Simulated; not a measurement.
# In2Co: one candidate structure

Aim: relax In2Co from this start, structure listed in a database for this formula (C2/c, No. 15), and see where it ends.

Computed with an electronic-structure code (DFT PBE, scalar-relativistic, plane waves, PAW, unless a step's input says otherwise).

## (1) The system as given

Symmetry: C2/c, No. 15, monoclinic system. Conventional cell: a = 5.163 Å, b = 9.494 Å, c = 9.217 Å, α = 90.00°, β = 106.17°, γ = 90.00°. In (site symmetry 1) has 4 Co at 2.66 to 2.75 Å and 2 In at 2.95 Å as nearest neighbours. In (site symmetry 2) has 4 Co at 2.66 to 2.72 Å and 1 In at 2.97 Å as nearest neighbours. Co (site symmetry 1) has 8 In at 2.66 to 2.75 Å and 2 Co at 2.70 to 2.71 Å as nearest neighbours.

Coordinates:

```xyz
12
Lattice="2.5816 -4.7471 0.0000 2.5816 4.7471 0.0000 -2.5661 0.0000 8.8525" Properties=species:S:1:pos:R:3 pbc="T T T"
In    1.9445   -1.1857    3.8350
In    1.9357   -1.1857    0.5913
In    0.6527    1.1857    5.0175
In    0.6615    1.1857    8.2612
In    0.6571   -2.0729    6.6393
In    0.6571    4.4483    6.6393
In    1.9401    2.0729    2.2131
In    1.9401   -4.4483    2.2131
Co    3.2347    1.1888    4.3581
Co    0.6456    1.1888    0.0681
Co   -0.6375   -1.1888    4.4943
Co    1.9516   -1.1888    8.7843
```

## (2) Probe: one point at the start

File input.yaml:

```yaml
crystal:
  lattice:
    - [2.5816431065, -4.7471116821, 0.0]
    - [2.5816431065, 4.7471116821, 0.0]
    - [-2.5660656057, 0.0, 8.8524512163]
  atoms:
    - { symbol: In, position: [0.71678876, 0.46702129, 0.43320851] }
    - { symbol: In, position: [0.53297871, 0.28321124, 0.06679149] }
    - { symbol: In, position: [0.28321124, 0.53297871, 0.56679149] }
    - { symbol: In, position: [0.46702129, 0.71678876, 0.93320851] }
    - { symbol: In, position: [0.71833067, 0.28166933, 0.75] }
    - { symbol: In, position: [0.03147783, 0.96852218, 0.75] }
    - { symbol: In, position: [0.28166933, 0.71833067, 0.25] }
    - { symbol: In, position: [0.96852218, 0.03147783, 0.25] }
    - { symbol: Co, position: [0.74593282, 0.99635303, 0.4923045], spin: 3.0 }
    - { symbol: Co, position: [0.00364697, 0.25406718, 0.0076955], spin: 3.0 }
    - { symbol: Co, position: [0.25406718, 0.00364697, 0.5076955], spin: 3.0 }
    - { symbol: Co, position: [0.99635303, 0.74593282, 0.9923045], spin: 3.0 }
basis:
  ecutwfc: 420
kpoints:
  mp_grid: { grid: [4, 4, 2] }
hamiltonian:
  xc: pbe
scf:
  occupations: { method: gaussian, width: 0.1 }
  lower_state_search: "off"
output:
  forces: true
  stress: true
  eigenvalues: true
  populations: true
magnetization:
  spin_polarized: true
```

Run with:

```
$ dft run input.yaml --threads 4 --pin off --max-ram 10240MiB --backend cpu --events-out ev --progress --plain --runs-dir out
```

The program printed, cut to the lines that bear on the results:

```text
Warning: RAYON_NUM_THREADS=4 ignored (pool sized by the plan → 4); use --threads N
[...]
Pseudopotentials: kind: paw
Pseudopotential: In, paw, valence charge 13, recommended cutoff 420 eV (normal), In.paw
Pseudopotential: Co, paw, valence charge 17, recommended cutoff 420 eV (normal), Co.paw
Functional definition: PBE
[...]
Crystal: 12 atoms, lattice volume = 216.980 Å³
Basis set: ecut = 420 eV, 4223 PW (Γ), exchange–correlation on 80×80×128 points (8 copies of the dense FFT grid, shifted against one another)
Bands: 111, of which v1, the nominal top of the filled ones, is band 86 counted from 1 (85 counted from 0)
Symmetry: 4 space group operations
Space group: C2/c (ITA 15), of the structure as read, at distance tolerance 6.0e-5 Å
Magnetic group: BNS 15.85 (UNI 92), of the structure as read, at distance tolerance 6.0e-5 Å
k-points: 14 of 32
[...]
Starting moments: Σ|m| = 12 μB on 4 of 12 sites
[...]
SCF iter   1: F=—  HF=-65294.746916 eV  |F-HF|=—  |Δ(HF+E_count)|=         —  Δρ=2.43e-1 (↑4.76e-2 ↓2.43e-1)  dr2=1.07e2  dr2_m=4.02e1  M=1.452 μB ∫|m|=3.194 μB  β_m=0.30  ethr=3.10e-3  ⟨swp⟩=5.5  Hψ=11882  notcnv=0  defer=55
[...]
spin=Collinear: Kerker preconditioning applied to the charge; magnetization (m = ρ↑ − ρ↓) channel mixes plain (no charge-response kernel on spin).
[...]
spin-set hold released at iteration 3 (the charge has settled, or the pull on large starting moments outlasts its swing): the magnetisation degrees of freedom join the quasi-Newton model from the next iteration; the mixer history was flushed
[...]
WARN: the starting moments were not kept: the SCF closed with an absolute magnetisation of 5.4e-5 μB, where they sum to 12 μB in size (4 sites). That is at most 0.1 of that sum. Measured as dr2_m measures the in/out step, that magnetisation stands 1.3e-9 eV from none, at or under the [...]
SCF converged after 20 iterations
Magnetization: 0.0000 μB (86.0000 up, 86.0000 down)
Absolute magnetization: 0.0001 μB (∫|ρ↑−ρ↓|, with the PAW one-centre terms)
Spin contamination: 0.0000 ħ² per cell (⟨S²⟩ above its minimum at these occupations)
[...]
Free energy (F): -65286.945956 eV
[...]
E sigma→0 (E₀):  -65286.924861 eV
Entropy (-TS):   -0.042192 eV (-3.516 meV/atom)
Fermi energy:    13.870458 eV
[...]
--- Forces (eV/Å), atoms counted from 1 ---
  atom   1  In     0.00907086    -0.00400087    -0.17285203
  atom   2  In    -0.00907086    -0.00400087     0.17285203
  atom   3  In    -0.00907086     0.00400087     0.17285203
  atom   4  In     0.00907086     0.00400087    -0.17285203
  atom   5  In     0.00000000     0.07754160     0.00000000
  atom   6  In     0.00000000    -0.07028915     0.00000000
  atom   7  In     0.00000000    -0.07754160     0.00000000
  atom   8  In     0.00000000     0.07028915     0.00000000
[...]
--- Stress (GPa, compression-positive) ---
        3.957723       0.000000       0.193327
        0.000000       2.596181       0.000000
        0.193327       0.000000       3.339907
  P = ⅓ Tr σ = 3.2979 GPa (32.979 kbar)
--- Band table (eV; the first three rows and the last of 28) ---
[...]
--- Löwdin populations: 12 sites ---
  site symbol       q [e]    m [muB]
     0     In     13.1429    -0.0000
     1     In     13.1429    -0.0000
     2     In     13.1429    -0.0000
     3     In     13.1429    -0.0000
     4     In     13.1573     0.0000
     5     In     13.1584    -0.0000
     6     In     13.1573     0.0000
     7     In     13.1584    -0.0000
     8     Co     16.5576     0.0000
     9     Co     16.5576     0.0000
    10     Co     16.5576     0.0000
    11     Co     16.5576     0.0000
  spilling = 0.003293 (of n_electrons = 172.000000)
```

It took 17 s on 4 threads of Intel Xeon 6975P-C (Granite Rapids), shared host; peak memory 1.1 GiB.

Site by site:

```tsv
atom	Löwdin electrons
In1	13.14
In2	13.14
In3	13.14
In4	13.14
In5	13.16
In6	13.16
In7	13.16
In8	13.16
Co9	16.56
Co10	16.56
Co11	16.56
Co12	16.56
```

The Löwdin counts miss 0.57 of the 172 electrons, which the atomic orbitals do not span, so they are no charges.

The probe gives pressure 3.3 GPa, largest force 0.17 eV/Å, gap on this mesh none (metal). The gap decides the next run's mesh: 8×8×4 points.

(Continued in part 2 of 2.)
